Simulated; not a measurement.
# CH₄MoO₂S₂: a spread of methods and bases, part 2 of 2

Gaussian basis; the settings change from run to run. Earlier steps stand in the parts before.

## (7) rPW86-PBE/def2-TZVPD

Set apart from the defaults: charge -1, multiplicity 2, atoms shaken by 0.08 Å, rVV10 dispersion.

Input file in.yaml:

```yaml
crystal:
  periodic: [false, false, false]
  atoms:
    - {symbol: C, position_ang: [-0.033938, -1.768392, 0.512309]}
    - {symbol: O, position_ang: [0.074843, -0.671572, -0.378995]}
    - {symbol: Mo, position_ang: [-0.059099, 1.229463, -0.063124]}
    - {symbol: O, position_ang: [1.042572, 1.959357, -1.066515]}
    - {symbol: S, position_ang: [-2.072636, 1.838145, -0.778917]}
    - {symbol: S, position_ang: [0.208293, 1.555707, 1.813059]}
    - {symbol: H, position_ang: [-1.146075, -2.268282, 0.516056]}
    - {symbol: H, position_ang: [0.762228, -2.594619, 0.172896]}
    - {symbol: H, position_ang: [0.338645, -1.647399, 1.339923]}
    - {symbol: H, position_ang: [0.794943, 2.404574, -2.159013]}
basis:
  gaussian: {orbitals: def2-TZVPD}
total_charge: -1
magnetization: {spin_polarized: true, initial_magnetization: 1}
hamiltonian: {xc: {name: rPW86-PBE}, dispersion: rvv10}
output: {forces: true}
```

Command:

```bash
$ dft run in.yaml --threads 4 --pin off --events-out ev --progress --plain --max-ram 11315MiB
```

Output, cut to the lines that bear on the results:

```text
Functional definition: rPW86-PBE+rVV10
  name "rPW86-PBE+rVV10"
  cite "Murray, Lee & Langreth, J. Chem. Theory Comput. 5, 2754 (2009) doi:10.1021/ct900365q"
  cite "Perdew, Burke & Ernzerhof, Phys. Rev. Lett. 77, 3865 (1996) doi:10.1103/PhysRevLett.77.3865"
  cite "Vydrov & Van Voorhis, J. Chem. Phys. 133, 244103 (2010) doi:10.1063/1.3521275"
  cite "Sabatini, Gorni & de Gironcoli, Phys. Rev. B 87, 041108(R) (2013) doi:10.1103/PhysRevB.87.041108"
  parent "pbe"
[...]
1640 factors; their error is unknown
[...]
mean field -28754.65673336 eV, -1056.7141443445 hartree, gradient 1.6e-5 eV, S^2 0.753936; 6 other end points of the search recorded, 0 dependent functions left out
[...]
reference -28754.65688597 eV, -1056.7141499530 hartree; 37, 36 occupied and 248, 249 virtual orbitals, 1640 factors
Total energy: -28754.65688597 eV, -1056.7141499530 hartree
Atom 0 at    -0.033938    -1.768392     0.512309 Å, force    -3.480080    -3.843455    -9.864980 eV/Å
Atom 1 at     0.074843    -0.671572    -0.378995 Å, force    -0.053407    -0.846271     0.476161 eV/Å
Atom 2 at    -0.059099     1.229463    -0.063124 Å, force    -7.629358    -6.287432    -4.956062 eV/Å
Atom 3 at     1.042572     1.959357    -1.066515 Å, force     5.670042     4.626452    -6.132360 eV/Å
Atom 4 at    -2.072636     1.838145    -0.778917 Å, force    -0.060409     0.349373     0.058284 eV/Å
Atom 5 at     0.208293     1.555707     1.813059 Å, force     1.554695     2.147707    10.153256 eV/Å
Atom 6 at    -1.146075    -2.268282     0.516056 Å, force     2.376260     1.130501     0.101113 eV/Å
Atom 7 at     0.762228    -2.594619     0.172896 Å, force    -1.652322     0.859279    -0.201274 eV/Å
Atom 8 at     0.338645    -1.647399     1.339923 Å, force     3.009279     2.238635     9.417794 eV/Å
Atom 9 at     0.794943     2.404574    -2.159013 Å, force     0.265299    -0.374790     0.948067 eV/Å
Dipole moment:     0.523706    -0.685703     0.468397 e Å
```

It took 52 s on 4 threads of Arm Neoverse V1, shared host; peak memory 0.99 GiB.

Largest force 11.145 eV/Å, ⟨S²⟩ 0.754.

## (8) B97M-V/def2-mTZVPP

Options: multiplicity 3, coordinates scaled by 0.92.

Input file in.yaml:

```yaml
crystal:
  periodic: [false, false, false]
  atoms:
    - {symbol: C, position_ang: [-0.010428, -1.689723, 0.447158]}
    - {symbol: O, position_ang: [-0.015419, -0.631988, -0.294835]}
    - {symbol: Mo, position_ang: [-0.108324, 1.041703, -0.141735]}
    - {symbol: O, position_ang: [1.074529, 1.798694, -1.125813]}
    - {symbol: S, position_ang: [-1.885018, 1.632805, -0.638085]}
    - {symbol: S, position_ang: [0.208262, 1.475143, 1.717078]}
    - {symbol: H, position_ang: [-0.942783, -2.062495, 0.504815]}
    - {symbol: H, position_ang: [0.594293, -2.372586, 0.025207]}
    - {symbol: H, position_ang: [0.320342, -1.468139, 1.371457]}
    - {symbol: H, position_ang: [0.840997, 2.229573, -1.862579]}
basis:
  gaussian: {orbitals: def2-mTZVPP}
magnetization: {spin_polarized: true, initial_magnetization: 2}
hamiltonian: {xc: {name: B97M-V}}
output: {forces: true}
```

Same command.

Output, cut to the lines that bear on the results:

```text
Functional definition: B97M-V
  name "B97M-V"
  cite "Mardirossian & Head-Gordon, J. Chem. Phys. 142, 074111 (2015) doi:10.1063/1.4907719"
  cite "Becke, J. Chem. Phys. 107, 8554 (1997) doi:10.1063/1.475007"
  cite "Vydrov & Van Voorhis, J. Chem. Phys. 133, 244103 (2010) doi:10.1063/1.3521275"
  # Of w^i u^j: cxij and so on, Table III.
[...]
  gx(w, u) = cx00 + cx01*u + cx02*u^2 + (cx10 + cx11*u)*w
  gss(w, u) = css00 + css02*u^2 + css10*w + (css32*w^3 + css42*w^4)*u^2
  gos(w, u) = cos00 + cos01*u + cos03*u^3 + cos10*w + cos32*w^3*u^2
[...]
      + integral(e_c_pw_mod_opposite_spin*gos(b97_w_opposite, b97_u_opposite)) + vv10(b, c)
1509 factors; their error is unknown
[...]
mean field -28716.14370439 eV, -1055.2988166351 hartree, gradient 2.8e-6 eV, S^2 2.008184; 8 other end points of the search recorded, 0 dependent functions left out
[...]
Atom 0 at    -0.010428    -1.689723     0.447158 Å, force    -0.030409    -1.565498     0.984269 eV/Å
Atom 1 at    -0.015419    -0.631988    -0.294835 Å, force     0.474447    -4.175498    -4.334818 eV/Å
Atom 2 at    -0.108324     1.041703    -0.141735 Å, force     2.880978    -0.693229    -2.965139 eV/Å
Atom 3 at     1.074529     1.798694    -1.125813 Å, force     6.950771     1.005313    -0.645067 eV/Å
Atom 4 at    -1.885018     1.632805    -0.638085 Å, force   -10.649935     3.514709    -2.472285 eV/Å
Atom 5 at     0.208262     1.475143     1.717078 Å, force     1.497702     3.000922    11.209353 eV/Å
Atom 6 at    -0.942783    -2.062495     0.504815 Å, force    -3.340248    -1.656922     0.422274 eV/Å
Atom 7 at     0.594293    -2.372586     0.025207 Å, force     2.161961    -2.787290    -1.308295 eV/Å
Atom 8 at     0.320342    -1.468139     1.371457 Å, force     1.140538     0.433185     3.495626 eV/Å
Atom 9 at     0.840997     2.229573    -1.862579 Å, force    -1.085806     2.924309    -4.385919 eV/Å
Dipole moment:     0.139361    -0.344627    -0.255632 e Å
```

Run time: 53 s. Hardware: 4 threads of Arm Neoverse V1, shared host; peak memory 0.66 GiB.

Largest force 11.700 eV/Å, dipole 2.17 D, ⟨S²⟩ 2.008.

## (9) wB97X/def2-TZVPP

Options: coordinates scaled by 0.92, the search for lower states set to light.

in.yaml, as its differences from that of step 8:

```diff
@@ -14,5 +14,5 @@
 basis:
-  gaussian: {orbitals: def2-mTZVPP}
-magnetization: {spin_polarized: true, initial_magnetization: 2}
-hamiltonian: {xc: {name: B97M-V}}
+  gaussian: {orbitals: def2-TZVPP}
+hamiltonian: {xc: {name: wB97X}}
+scf: {lower_state_search: light}
 output: {forces: true}
```

Same command.

Output, cut to the lines that bear on the results:

```text
Functional definition: wB97X
  name "wB97X"
  cite "Chai & Head-Gordon, J. Chem. Phys. 128, 084106 (2008) doi:10.1063/1.2834918"
  cite "Becke, J. Chem. Phys. 107, 8554 (1997) doi:10.1063/1.475007"
[...]
  # The coefficients of nought are those of the uniform gas.
[...]
      + exact_x_lr(omega)
[...]
      + integral(e_c_pw_opposite_spin*poly(b97_u_opposite, 1, cos1, cos2, cos3, cos4))
1631 factors; their error is unknown
330 factors; integrals over basis functions are off by at most 1.6e-5 eV
[...]
mean field -28724.97394538 eV, -1055.6233220060 hartree, gradient 6.2e-5 eV, S^2 0.000000; 0 other end points of the search recorded, 0 dependent functions left out
[...]
reference -28724.97389886 eV, -1055.6233202963 hartree; 36, 36 occupied and 253, 253 virtual orbitals, 1631 factors
Total energy: -28724.97389886 eV, -1055.6233202963 hartree
Atom 0 at    -0.010428    -1.689723     0.447158 Å, force     0.048531    -1.837480     0.733994 eV/Å
Atom 1 at    -0.015419    -0.631988    -0.294835 Å, force     0.405621    -2.256493    -3.741891 eV/Å
Atom 2 at    -0.108324     1.041703    -0.141735 Å, force     0.702407     0.588574    -0.916531 eV/Å
Atom 3 at     1.074529     1.798694    -1.125813 Å, force     5.858979     0.662122    -0.027410 eV/Å
Atom 4 at    -1.885018     1.632805    -0.638085 Å, force    -7.449545     2.451713    -2.137179 eV/Å
Atom 5 at     0.208262     1.475143     1.717078 Å, force     1.367757     1.741975     7.798425 eV/Å
Atom 6 at    -0.942783    -2.062495     0.504815 Å, force    -3.463124    -1.663149     0.400559 eV/Å
Atom 7 at     0.594293    -2.372586     0.025207 Å, force     2.242254    -2.872084    -1.343390 eV/Å
Atom 8 at     0.320342    -1.468139     1.371457 Å, force     1.236650     0.588756     3.592798 eV/Å
Atom 9 at     0.840997     2.229573    -1.862579 Å, force    -0.949532     2.596067    -4.359375 eV/Å
Dipole moment:     0.231207    -0.409845    -0.333608 e Å
```

It took 19 s on 4 threads of Arm Neoverse V1, shared host; peak memory 1.3 GiB.

Largest force 8.129 eV/Å, dipole 2.77 D.

## (10) CAM-B3LYP/def2-TZVPD

Options: atoms shaken by 0.15 Å.

Input file in.yaml:

```yaml
crystal:
  periodic: [false, false, false]
  atoms:
    - {symbol: C, position_ang: [0.181357, -1.694586, 0.539762]}
    - {symbol: O, position_ang: [0.040610, -0.669728, -0.133375]}
    - {symbol: Mo, position_ang: [-0.253980, 1.108202, -0.047484]}
    - {symbol: O, position_ang: [1.258554, 1.764606, -1.264966]}
    - {symbol: S, position_ang: [-2.138263, 1.879795, -0.882981]}
    - {symbol: S, position_ang: [0.224497, 1.706164, 1.825179]}
    - {symbol: H, position_ang: [-1.148672, -2.312406, 0.623179]}
    - {symbol: H, position_ang: [0.734414, -2.603280, 0.097256]}
    - {symbol: H, position_ang: [0.562428, -1.510906, 1.408383]}
    - {symbol: H, position_ang: [0.822141, 2.559738, -2.244433]}
basis:
  gaussian: {orbitals: def2-TZVPD}
hamiltonian: {xc: {name: CAM-B3LYP}}
```

Launched as before.

Output, cut to the lines that bear on the results:

```text
Functional definition: CAM-B3LYP
  name "CAM-B3LYP"
  cite "Yanai, Tew & Handy, Chem. Phys. Lett. 393, 51 (2004) doi:10.1016/j.cplett.2004.06.011"
  cite "Iikura, Tsuneda, Yanai & Hirao, J. Chem. Phys. 115, 3540 (2001) doi:10.1063/1.1383587"
  cite "Becke, Phys. Rev. A 38, 3098 (1988) doi:10.1103/PhysRevA.38.3098"
  cite "Lee, Yang & Parr, Phys. Rev. B 37, 785 (1988) doi:10.1103/PhysRevB.37.785"
  cite "Vosko, Wilk & Nusair, Can. J. Phys. 58, 1200 (1980) doi:10.1139/p80-159"
[...]
  # Exact exchange under (alpha + beta erf(omega r))/r, Becke's under what is left of 1/r.
[...]
1709 factors; their error is unknown
567 factors; integrals over basis functions are off by at most 2.9e-5 eV
[...]
mean field -28722.69329356 eV, -1055.5395095975 hartree, gradient 3.2e-5 eV, S^2 0.000000; 0 other end points of the search recorded, 0 dependent functions left out
reference -28722.69346589 eV, -1055.5395159305 hartree; 36, 36 occupied and 249, 249 virtual orbitals, 1709 factors
Total energy: -28722.69346589 eV, -1055.5395159305 hartree
```

Wall time 11 s (4 threads of Arm Neoverse V1, shared host); peak memory 0.97 GiB.

## (11) All runs side by side

```
               level  charge  multiplicity              geometry  functions  energy (eV)     time
  SVWN5/x2c-TZVPPall       0             1               relaxed        312  -136861.767      8 s
     wB97/cc-pVTZ-DK       0             3               relaxed        291  -137104.702  2.6 min
 r2SCAN50/def2-TZVPP       0             1               relaxed        289   -28777.406     17 s
      wB97X-V/STO-3G       0             1               relaxed         64  -133703.893    5.5 s
     B97M-V/def2-SVP       0             1  shaken, point charge        129   -28756.457     72 s
rPW86-PBE/def2-TZVPD      -1             2                shaken        285   -28754.657     52 s
  B97M-V/def2-mTZVPP       0             3                scaled        174   -28716.144     53 s
    wB97X/def2-TZVPP       0             1                scaled        289   -28724.974     19 s
CAM-B3LYP/def2-TZVPD       0             1                shaken        285   -28722.693     11 s
```

## (12) Outcome

What follows sums up all 2 parts.

| quantity | value |
| --- | --- |
| runs | 9 |
| quickest | wB97X-V/STO-3G, 5.5 s |
| slowest | wB97/cc-pVTZ-DK, 2.6 min |
| spread of total energies, same state and geometry | 108084.4 eV |
| dipole, same state and geometry | 2.20 to 2.48 D |

**Reading.** Run time spans a factor of 29, from wB97X-V/STO-3G to wB97/cc-pVTZ-DK. The jobs differ in tasks and options as well as level. Total energies at one charge and spin differ by 108084 eV between levels, so only differences within one level mean anything. Some of these runs are scalar-relativistic and others not, which shifts the totals of all-electron atoms past neon by several eV an atom and more; core potentials, where a basis has them, take the core out of the total altogether. At the PBE0-D4/def2-TZVP geometry and in the same state, the sound runs without point charges leave forces up to 4.49 eV/Å (wB97X-V/STO-3G), against 8.1 eV/Å where the atoms were moved. At that geometry and state the dipole changes by 13 % between the lowest and highest value.
